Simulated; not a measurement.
# ZnSeO3: what a guessed cell relaxes into, part 2 of 4

The task: take a trial cell of ZnSeO3 to zero force and stress.

DFT PBE, scalar-relativistic, plane waves, PAW.

## Step 4: Rough relaxation on the coarse mesh

The input, input.yaml:

```yaml
crystal:
  lattice:
    - [4.24696599, 0.0, 0.0]
    - [0.00309852, 4.24784456, 0.0]
    - [0.0206168, 0.007509, 4.24855203]
  atoms:
    - { symbol: Zn, position: [0.488249, 0.49856201, 0.495029] }
    - { symbol: Se, position: [0.99492598, 0.996346, 0.99050802] }
    - { symbol: O, position: [0.48281699, 0.999331, 0.49976099] }
    - { symbol: O, position: [0.98735201, 0.505279, 0.508084] }
    - { symbol: O, position: [0.48665601, 0.500476, 0.99662101] }
basis:
  ecutwfc: 420
kpoints:
  mp_grid: { grid: [4, 4, 4] }
hamiltonian:
  xc: pbe
scf:
  occupations: { method: gaussian, width: 0.1 }
  lower_state_search: "off"
output:
  forces: true
  stress: true
  eigenvalues: true
relax:
  adjacent_minimum: "off"
  f_tol: 0.04
  max_steps: 70
  cell: { stress_tol: 0.4 }
```

Run with:

```console
$ dft run input.yaml --threads 1 --pin off --max-ram 2560MiB --backend cpu --events-out ev --progress --plain --runs-dir out
```

Standard output:

```text
Warning: RAYON_NUM_THREADS=1 ignored (pool sized by the plan → 1); use --threads N
Engine: dft, x86_64-unknown-linux-gnu
Pseudopotentials: kind: paw
Pseudopotential: Zn, paw, valence charge 12, recommended cutoff 420 eV (normal), Zn.paw
Pseudopotential: Se, paw, valence charge 16, recommended cutoff 420 eV (normal), Se.paw
Pseudopotential: O, paw, valence charge 6, recommended cutoff 420 eV (normal), O.paw
Functional definition: PBE
  parameter kappa = 0.804
  parameter beta = 0.06672455060314922
  exchange = pbe_x(kappa = kappa, mu = beta*pi^2/3)
  correlation = pbe_c(beta = beta)
Crystal: 5 atoms, lattice volume = 76.646 Å³
Basis set: ecut = 420 eV, 1503 PW (Γ), exchange–correlation on 60×60×60 points (8 copies of the dense FFT grid, shifted against one another)
Bands: 28, of which v1, the nominal top of the filled ones, is band 23 counted from 1 (22 counted from 0)
Symmetry: 1 space group operations
Space group: P1 (ITA 1), of the structure as read, at distance tolerance 4.2e-5 Å
k-points: 36 of 64 (time reversal used)
Non-local potential: Zn, projectors of the file, l = 0: 2, l = 1: 2, l = 2: 3, l = 3: 1
Non-local potential: Se, projectors of the file, l = 0: 2, l = 1: 2, l = 2: 3, l = 3: 1
Non-local potential: O, projectors of the file, l = 0: 2, l = 1: 2, l = 2: 1
PAW form: soft (Blöchl's): semilocal exchange-correlation on the pseudo side does not see the compensation charge
PAW one-centre angular grid: Zn, 590 points (default); XC on 64 Gauss nodes
PAW one-centre angular grid: Se, 590 points (default); XC on 64 Gauss nodes
PAW one-centre angular grid: O, 110 points (default); XC on 64 Gauss nodes
Initial density: superposition of atomic densities (neutral atoms: chi_scale 0, normalization atom), corrected by the library's trained network
Initial wavefunctions: pseudopotential atomic-orbital guess
Functional: x = pbe(κ = 0.804, μ = 0.2195149727645171), c = pbe(β = 0.06672455060314922)
SCF iter   1: F=—  HF=-10480.517839 eV  |F-HF|=—  |Δ(HF+E_count)|=         —  Δρ=2.22e-2  dr2=7.32e-1  ethr=1.77e-3  ⟨swp⟩=5.5  Hψ=4298  notcnv=0
preconditioner: auto → Resta (q_TF=auto, 2.506 Å⁻¹)  ε∞=8.3  [insulator: Δε(μ)=0.118 eV  Ē_g=9.418 eV  σ=0.100 eV  W_gap=0.58  n_scr=18 (ndim 8)  ℏωp=25.4 eV  f_vac=0.005  D(μ)=3.87/eV (n_scr^D=32)  ε∞_Penn≈8.3]
SCF iter   2: F=—  HF=-10480.474927 eV  |F-HF|=—  |Δ(HF+E_count)|=   4.29e-2  Δρ=9.98e-3  dr2=1.62e-1  ethr=1.59e-3  ⟨swp⟩=1.1  Hψ=1301  notcnv=0
preconditioner: auto → Kerker (q_TF=auto, 2.506 Å⁻¹)  [metal: Δε(μ)=0.038 eV  Ē_g=9.364 eV  σ=0.100 eV  W_gap=0.21  n_scr=18 (ndim 8)  ℏωp=25.4 eV  f_vac=0.004  D(μ)=5.99/eV (n_scr^D=80)]
SCF iter   3: F=—  HF=-10480.463294 eV  |F-HF|=—  |Δ(HF+E_count)|=   1.16e-2  Δρ=2.55e-3  dr2=5.31e-3  ethr=3.53e-4  ⟨swp⟩=1.3  Hψ=1009  notcnv=0
SCF iter   4: F=—  HF=-10480.462327 eV  |F-HF|=—  |Δ(HF+E_count)|=   9.67e-4  Δρ=1.05e-3  dr2=3.74e-4  ethr=1.15e-5  ⟨swp⟩=2.0  Hψ=1313  notcnv=0
SCF iter   5: F=—  HF=-10480.462535 eV  |F-HF|=—  |Δ(HF+E_count)|=   2.08e-4  Δρ=5.31e-4  dr2=9.62e-5  ethr=8.12e-7  ⟨swp⟩=2.0  Hψ=1452  notcnv=0
SCF iter   6: F=—  HF=-10480.462482 eV  |F-HF|=—  |Δ(HF+E_count)|=   5.38e-5  Δρ=2.01e-4  dr2=1.86e-5  ethr=2.09e-7  ⟨swp⟩=2.0  Hψ=1613  notcnv=0
SCF iter   7: F=—  HF=-10480.462482 eV  |F-HF|=—  |Δ(HF+E_count)|=   1.64e-8  Δρ=3.85e-5  dr2=9.13e-7  ethr=4.05e-8  ⟨swp⟩=2.2  Hψ=1810  notcnv=0
SCF iter   8: F=—  HF=-10480.462481 eV  |F-HF|=—  |Δ(HF+E_count)|=   1.73e-7  Δρ=1.56e-5  dr2=1.55e-7  ethr=2.17e-10  ⟨swp⟩=6.9  Hψ=4259  notcnv=0
SCF iter   9: F=-10480.462481 eV  HF=-10480.462481 eV  |F-HF|=1.03e-8  |Δ(HF+E_count)|=   3.85e-8  Δρ=4.28e-6  dr2=2.19e-8  ethr=2.17e-10  ⟨swp⟩=4.9  Hψ=3743  notcnv=0
SCF 1 converged in 9 iterations: F = -10480.462481 eV  dr2 = 2.19e-8
relax step   1: F+E_penalty+E_count = -10480.46248142 eV  Δ(F+E_penalty+E_count) = +0.000e0 eV  max|allowed force component| = 4.415e-1 eV/Å  Δτ_max = 0.0000 Å  P = -18.643 GPa  Ω = 76.646 Å³  (9 SCF iters, dr2 threshold 1.00e-7 eV, accepted)
[... from here on, the SCF cycles and remarks between the steps are left out ...]
relax step   2: F+E_penalty+E_count = -10481.80513261 eV  Δ(F+E_penalty+E_count) = -1.343e0 eV  max|allowed force component| = 1.391e0 eV/Å  Δτ_max = 0.1364 Å  P = -12.847 GPa  Ω = 66.050 Å³  energy of the carried Pulay correction = +3.856e-2 eV  (9 SCF iters, dr2 threshold 5.00e-7 eV, accepted)
relax step   3: F+E_penalty+E_count = -10482.78584281 eV  Δ(F+E_penalty+E_count) = -9.807e-1 eV  max|allowed force component| = 2.204e0 eV/Å  Δτ_max = 0.1954 Å  P = -2.272 GPa  Ω = 59.565 Å³  energy of the carried Pulay correction = +6.513e-2 eV  (10 SCF iters, dr2 threshold 5.00e-7 eV, accepted)
relax step   4: F+E_penalty+E_count = -10483.65703973 eV  Δ(F+E_penalty+E_count) = -8.712e-1 eV  max|allowed force component| = 2.670e0 eV/Å  Δτ_max = 0.1929 Å  P = +6.457 GPa  Ω = 57.319 Å³  energy of the carried Pulay correction = +7.494e-2 eV  (8 SCF iters, dr2 threshold 5.00e-7 eV, accepted)
relax step   5: F+E_penalty+E_count = -10484.56993697 eV  Δ(F+E_penalty+E_count) = -9.129e-1 eV  max|allowed force component| = 1.918e0 eV/Å  Δτ_max = 0.1948 Å  P = +16.668 GPa  Ω = 56.049 Å³  energy of the carried Pulay correction = +8.063e-2 eV  (8 SCF iters, dr2 threshold 5.00e-7 eV, accepted)
relax step   6: F+E_penalty+E_count = -10485.72146608 eV  Δ(F+E_penalty+E_count) = -1.152e0 eV  max|allowed force component| = 2.795e0 eV/Å  Δτ_max = 0.1951 Å  P = +22.078 GPa  Ω = 57.944 Å³  energy of the carried Pulay correction = +7.218e-2 eV  (10 SCF iters, dr2 threshold 5.00e-7 eV, accepted)
relax step   7: F+E_penalty+E_count = -10487.06249615 eV  Δ(F+E_penalty+E_count) = -1.341e0 eV  max|allowed force component| = 2.655e0 eV/Å  Δτ_max = 0.1969 Å  P = +20.267 GPa  Ω = 62.443 Å³  energy of the carried Pulay correction = +5.303e-2 eV  (10 SCF iters, dr2 threshold 5.00e-7 eV, accepted)
relax step   8: F+E_penalty+E_count = -10487.76940747 eV  Δ(F+E_penalty+E_count) = -7.069e-1 eV  max|allowed force component| = 9.598e-1 eV/Å  Δτ_max = 0.0840 Å  P = +6.714 GPa  Ω = 68.148 Å³  energy of the carried Pulay correction = +3.047e-2 eV  (10 SCF iters, dr2 threshold 5.00e-7 eV, accepted)
relax step   9: F+E_penalty+E_count = -10488.02582053 eV  Δ(F+E_penalty+E_count) = -2.564e-1 eV  max|allowed force component| = 6.542e-1 eV/Å  Δτ_max = 0.0575 Å  P = +2.786 GPa  Ω = 73.076 Å³  energy of the carried Pulay correction = +1.238e-2 eV  (9 SCF iters, dr2 threshold 5.00e-7 eV, accepted)
relax step  10: F+E_penalty+E_count = -10488.09463753 eV  Δ(F+E_penalty+E_count) = -6.882e-2 eV  max|allowed force component| = 1.240e-1 eV/Å  Δτ_max = 0.0499 Å  P = +0.602 GPa  Ω = 75.195 Å³  energy of the carried Pulay correction = +4.960e-3 eV  (8 SCF iters, dr2 threshold 5.00e-7 eV, accepted)
relax step  11: F+E_penalty+E_count = -10488.09367027 eV  Δ(F+E_penalty+E_count) = +9.673e-4 eV  max|allowed force component| = 1.603e-1 eV/Å  Δτ_max = 0.0828 Å  P = -0.064 GPa  Ω = 76.016 Å³  energy of the carried Pulay correction = +2.143e-3 eV  (8 SCF iters, dr2 threshold 5.00e-7 eV, accepted)
relax step  12: F+E_penalty+E_count = -10488.10374887 eV  Δ(F+E_penalty+E_count) = -1.008e-2 eV  max|allowed force component| = 5.094e-2 eV/Å  Δτ_max = 0.0466 Å  P = -0.034 GPa  Ω = 75.900 Å³  energy of the carried Pulay correction = +2.537e-3 eV  (8 SCF iters, dr2 threshold 5.00e-7 eV, accepted)
relax step  13: F+E_penalty+E_count = -10488.10455812 eV  Δ(F+E_penalty+E_count) = -8.093e-4 eV  max|allowed force component| = 2.473e-2 eV/Å  Δτ_max = 0.0112 Å  P = -0.069 GPa  Ω = 75.952 Å³  energy of the carried Pulay correction = +2.360e-3 eV  (6 SCF iters, dr2 threshold 1.62e-7 eV, accepted)
relax step  14: F+E_penalty+E_count = -10488.10501391 eV  Δ(F+E_penalty+E_count) = -4.558e-4 eV  max|allowed force component| = 2.429e-2 eV/Å  Δτ_max = 0.0042 Å  P = -0.013 GPa  Ω = 75.926 Å³  energy of the carried Pulay correction = +2.449e-3 eV  (8 SCF iters, accepted)
relax step  15: F+E_penalty+E_count = -10488.10783373 eV  Δ(F+E_penalty+E_count) = -2.820e-3 eV  max|allowed force component| = 4.441e-1 eV/Å  Δτ_max = 0.1095 Å  P = +1.069 GPa  Ω = 75.347 Å³  energy of the carried Pulay correction = +4.435e-3 eV  (11 SCF iters, accepted)
relax step  16: F+E_penalty+E_count = -10488.11002743 eV  Δ(F+E_penalty+E_count) = -2.194e-3 eV  max|allowed force component| = 1.240e-1 eV/Å  Δτ_max = 0.0652 Å  P = +0.239 GPa  Ω = 75.796 Å³  energy of the carried Pulay correction = +2.894e-3 eV  (8 SCF iters, dr2 threshold 5.00e-7 eV, accepted)
relax step  17: F+E_penalty+E_count = -10488.11563851 eV  Δ(F+E_penalty+E_count) = -5.611e-3 eV  max|allowed force component| = 1.655e-2 eV/Å  Δτ_max = 0.0638 Å  P = -0.088 GPa  Ω = 76.009 Å³  energy of the carried Pulay correction = +2.167e-3 eV  (8 SCF iters, dr2 threshold 5.00e-7 eV, accepted)
relax step  18: F+E_penalty+E_count = -10488.11400024 eV  Δ(F+E_penalty+E_count) = +1.638e-3 eV  max|allowed force component| = 5.337e-2 eV/Å  Δτ_max = 0.0531 Å  P = +0.370 GPa  Ω = 75.521 Å³  energy of the carried Pulay correction = +3.836e-3 eV  (10 SCF iters, rejected (line search))
relax step  19: F+E_penalty+E_count = -10488.11649362 eV  Δ(F+E_penalty+E_count) = -8.551e-4 eV  max|allowed force component| = 2.119e-2 eV/Å  Δτ_max = 0.0115 Å  P = -0.054 GPa  Ω = 75.903 Å³  energy of the carried Pulay correction = +2.529e-3 eV  (10 SCF iters, accepted)
relax step  20: F+E_penalty+E_count = -10488.17022082 eV  Δ(F+E_penalty+E_count) = -5.373e-2 eV  max|allowed force component| = 2.744e-2 eV/Å  Δτ_max = 0.0000 Å  P = +0.758 GPa  Ω = 75.903 Å³  stress off target by 2.43e0 GPa  SCF on the basis re-selected at this cell (its energy is not comparable with the rows above)  (7 SCF iters)
relax step  21: F+E_penalty+E_count = -10488.19082239 eV  Δ(F+E_penalty+E_count) = -2.060e-2 eV  max|allowed force component| = 4.232e-2 eV/Å  Δτ_max = 0.0258 Å  P = +0.667 GPa  Ω = 76.588 Å³  energy of the carried Pulay correction = -2.216e-3 eV  (7 SCF iters, dr2 threshold 5.00e-7 eV, accepted)
relax step  22: F+E_penalty+E_count = -10488.20814572 eV  Δ(F+E_penalty+E_count) = -1.732e-2 eV  max|allowed force component| = 9.104e-2 eV/Å  Δτ_max = 0.0381 Å  P = +0.042 GPa  Ω = 77.957 Å³  energy of the carried Pulay correction = -6.678e-3 eV  (8 SCF iters, dr2 threshold 5.00e-7 eV, accepted)
relax step  23: F+E_penalty+E_count = -10488.21039069 eV  Δ(F+E_penalty+E_count) = -2.245e-3 eV  max|allowed force component| = 7.379e-2 eV/Å  Δτ_max = 0.0324 Å  P = -0.054 GPa  Ω = 78.816 Å³  energy of the carried Pulay correction = -9.376e-3 eV  (8 SCF iters, dr2 threshold 5.00e-7 eV, accepted)
relax step  24: F+E_penalty+E_count = -10488.21225235 eV  Δ(F+E_penalty+E_count) = -1.862e-3 eV  max|allowed force component| = 8.994e-3 eV/Å  Δτ_max = 0.0114 Å  P = -0.014 GPa  Ω = 78.541 Å³  energy of the carried Pulay correction = -8.490e-3 eV  (7 SCF iters, dr2 threshold 3.40e-7 eV, accepted)
relax step  25: F+E_penalty+E_count = -10488.24030379 eV  Δ(F+E_penalty+E_count) = -2.805e-2 eV  max|allowed force component| = 1.355e-2 eV/Å  Δτ_max = 0.0000 Å  P = +0.463 GPa  Ω = 78.541 Å³  stress off target by 1.18e0 GPa  SCF on the basis re-selected at this cell (its energy is not comparable with the rows above)  (8 SCF iters)
relax step  26: F+E_penalty+E_count = -10488.24713544 eV  Δ(F+E_penalty+E_count) = -6.832e-3 eV  max|allowed force component| = 9.205e-3 eV/Å  Δτ_max = 0.0188 Å  P = +0.107 GPa  Ω = 79.670 Å³  energy of the carried Pulay correction = -3.828e-3 eV  (8 SCF iters, dr2 threshold 5.00e-7 eV, accepted)
relax step  27: F+E_penalty+E_count = -10488.24725739 eV  Δ(F+E_penalty+E_count) = -1.219e-4 eV  max|allowed force component| = 3.172e-2 eV/Å  Δτ_max = 0.0221 Å  P = +0.145 GPa  Ω = 80.137 Å³  energy of the carried Pulay correction = -5.471e-3 eV  (7 SCF iters, dr2 threshold 5.00e-7 eV, accepted)
relax step  28: F+E_penalty+E_count = -10488.24710696 eV  Δ(F+E_penalty+E_count) = +1.504e-4 eV  max|allowed force component| = 1.967e-2 eV/Å  Δτ_max = 0.0104 Å  P = -0.014 GPa  Ω = 80.345 Å³  energy of the carried Pulay correction = -6.295e-3 eV  (6 SCF iters, dr2 threshold 4.12e-7 eV, accepted)
relax step  29: F+E_penalty+E_count = -10488.25721086 eV  Δ(F+E_penalty+E_count) = -1.010e-2 eV  max|allowed force component| = 1.850e-2 eV/Å  Δτ_max = 0.0000 Å  P = +0.065 GPa  Ω = 80.345 Å³  stress off target by 4.31e-1 GPa  SCF on the basis re-selected at this cell (its energy is not comparable with the rows above)  (7 SCF iters)
relax step  30: F+E_penalty+E_count = -10488.25737105 eV  Δ(F+E_penalty+E_count) = -1.602e-4 eV  max|allowed force component| = 6.188e-3 eV/Å  Δτ_max = 0.0169 Å  P = -0.047 GPa  Ω = 80.821 Å³  energy of the carried Pulay correction = -1.545e-3 eV  (7 SCF iters, dr2 threshold 4.65e-7 eV, accepted)
relax step  31: F+E_penalty+E_count = -10488.25921002 eV  Δ(F+E_penalty+E_count) = -1.839e-3 eV  max|allowed force component| = 6.521e-3 eV/Å  Δτ_max = 0.0000 Å  P = -0.039 GPa  Ω = 80.821 Å³  stress off target by 1.65e-1 GPa  SCF on the basis re-selected at this cell (its energy is not comparable with the rows above)  (5 SCF iters)
basis re-selected at this cell: Δ(F+E_penalty+E_count) = -1.839e-3 eV, ΔP = +0.008 GPa vs the last step (what re-selecting the basis moved, of the pressure what is left beyond the Pulay correction that the steps carried, after the strain that the cell walked since its last selection, with what the two solves' SCF thresholds leave and, on support functions, any second-order correction that the steps lacked; it is no measure of the basis error at this ecutwfc). The dense FFT grid was sized anew with the basis: this SCF ran on 32×25×36 points, the steps before it on 32×25×32, so part of this shift can come from that change (see relax.cell in the input reference). This SCF's stress stands 1.65e-1 GPa from its target on what of the cell is left free (relax.cell.stress_tol is 4.00e-1 GPa) and its largest allowed force component is 6.52e-3 eV/Å (relax.f_tol is 4.00e-2 eV/Å): within both
SCF converged after 5 iterations
Free energy (F): -10488.259210 eV
Harris-Foulkes:  -10488.259210 eV  (|F-HF|=6.54e-9)
Internal energy: -10488.259210 eV  (E = F + TS)
E sigma→0 (E₀):  -10488.259210 eV
Fermi energy:    5.418281 eV
--- Per-component energies (eV) ---
  E_band       = -542.038976
  E_kinetic    = 769.619418
  E_local      = -6470.056477  (includes V_loc(G=0)·N_el)
  E_nonlocal   = 176.645779
  E_hartree    = 2856.051915
  E_xc         = -458.476517
  E_vxc        = -427.110492  (∫ρ·V_xc dr)
  E_paw        = -4223.769250  (= ΣΔE_a)
  E_vpaw       = -303.247885  (= ΣTr[D̂ρ^β])
  E_aug_tail   = 0.006273  (compensation charges beyond the density's cutoff)
  E_ewald      = -3138.280352
  E_smearing   = -0.000000  (= −TS)
  E_closure    = -0.000000  (closes the sum)
  Σ components = -10488.259210   (vs F -10488.259210, Δ=0.00e0)
--- Forces (eV/Å), atoms counted from 1 ---
  atom   1  Zn     0.00330396     0.00166537    -0.00142877
  atom   2  Se    -0.00015678    -0.00652090    -0.00034255
  atom   3  O     -0.00084590    -0.00541962    -0.00161595
  atom   4  O     -0.00091337     0.00401457     0.00299002
  atom   5  O     -0.00137220     0.00626299     0.00038534
  max |Σ_I F_I| component: 1.57e-5 eV/Å
--- Stress (GPa, compression-positive) ---
        0.058303       0.008749      -0.087204
        0.008749      -0.162928      -0.016582
       -0.087204      -0.016582      -0.011937
  P = ⅓ Tr σ = -0.0389 GPa (-0.389 kbar)
--- Band table (eV; the first three rows and the last of 36) ---
  k-point 0: bands = ["-45.2091", "-45.2075", "-45.1070", "-45.0980", "-45.0513", "-16.4597", "-13.6526", "-13.6060", "-6.8395", "-2.1718", "-1.7761", "-1.7021", "-1.1125", "-0.7237", "-0.3784", "-0.0573", "0.2924", "0.9605", "1.0210", "2.6870", "3.0889", "3.1589", "3.3146", "7.2703", "8.0769", "8.2590", "10.0861", "12.1829"]
[... 3 lines left out ...]
--- Relaxed structure (27 steps of the walk, 26 accepted, 4 SCFs on fresh bases) ---
  F+E_penalty+E_count = -10488.25921002 eV   max|allowed force component| = 6.521e-3 eV/Å   (the final SCF, on the basis selected at the relaxed cell)
  cell:  # Å, volume = 80.8210 Å³
    - [4.693310461290101, -0.24468911505045546, -0.6052599067131197]
    - [-0.2413155679468426, 3.7059189429276906, 0.26470015877389036]
    - [-0.5831350047590618, 0.2705494108090146, 4.7529632839602325]
  atoms:
    - { symbol: Zn, position: [0.5176925448346443, 0.5396472819043903, 0.4653243818498262] }
    - { symbol: Se, position: [1.1691380538300287, 0.8503176769742535, 0.8137214332483665] }
    - { symbol: O, position: [0.4120032861145014, 1.0035593384344352, 0.5852876845707805] }
    - { symbol: O, position: [0.9484617686313896, 0.5570239223126364, 0.5839331391967476] }
    - { symbol: O, position: [0.39270433658943615, 0.549445790374284, 1.0417363811342795] }
```

Run time: 10 min. Hardware: 1 thread of Intel Xeon at 2.50GHz (Skylake/Cascade Lake), shared host; peak memory 0.44 GiB.

Relaxation path:

```
step  energy from step 1 (eV/cell)  largest force component (eV/Å)  pressure (GPa)  volume (Å³)
   1                        0.0000                          0.4415          -18.64        76.65
   2                       -1.3427                          1.3914          -12.85        66.05
   3                       -2.3234                          2.2045           -2.27        59.57
   4                       -3.1946                          2.6700            6.46        57.32
   5                       -4.1075                          1.9181           16.67        56.05
   6                       -5.2590                          2.7954           22.08        57.94
   7                       -6.6000                          2.6555           20.27        62.44
   8                       -7.3069                          0.9598            6.71        68.15
   9                       -7.5633                          0.6542            2.79        73.08
  10                       -7.6322                          0.1240            0.60        75.20
  11                       -7.6312                          0.1603           -0.06        76.02
  12                       -7.6413                          0.0509           -0.03        75.90
  13                       -7.6421                          0.0247           -0.07        75.95
  14                       -7.6425                          0.0243           -0.01        75.93
  15                       -7.6454                          0.4441            1.07        75.35
  16                       -7.6475                          0.1240            0.24        75.80
  17                       -7.6532                          0.0166           -0.09        76.01
  18                       -7.6515                          0.0534            0.37        75.52
  19                       -7.6540                          0.0212           -0.05        75.90
  20                       -7.7077                          0.0274            0.76        75.90
  21                       -7.7283                          0.0423            0.67        76.59
  22                       -7.7457                          0.0910            0.04        77.96
  23                       -7.7479                          0.0738           -0.05        78.82
  24                       -7.7498                          0.0090           -0.01        78.54
  25                       -7.7778                          0.0135            0.46        78.54
  26                       -7.7847                          0.0092            0.11        79.67
  27                       -7.7848                          0.0317            0.14        80.14
  28                       -7.7846                          0.0197           -0.01        80.34
  29                       -7.7947                          0.0185            0.06        80.34
  30                       -7.7949                          0.0062           -0.05        80.82
  31                       -7.7967                          0.0065           -0.04        80.82
```

Step 1 is the start. Steps 20, 25, 29, 31 each repeat the geometry before them on a plane-wave basis chosen anew, so the energy can jump there without any move. Step 18 was tried and not accepted.

|  | before | after | change |
| --- | --- | --- | --- |
| a (Å) | 4.247 | 4.738 | +11.6 % |
| b (Å) | 4.248 | 3.723 | -12.4 % |
| c (Å) | 4.249 | 4.796 | +12.9 % |
| α (°) | 89.90 | 82.27 | -8.5 % |
| β (°) | 89.72 | 104.47 | +16.4 % |
| γ (°) | 89.96 | 97.16 | +8.0 % |
| volume (Å³/atom) | 15.33 | 16.16 | +5.4 % |
| shortest distance (Å) | 2.118 | 1.721 | -18.7 % |
| space group (0.01 Å) | P1 | P1 | same |

[end of part 2 of 4]
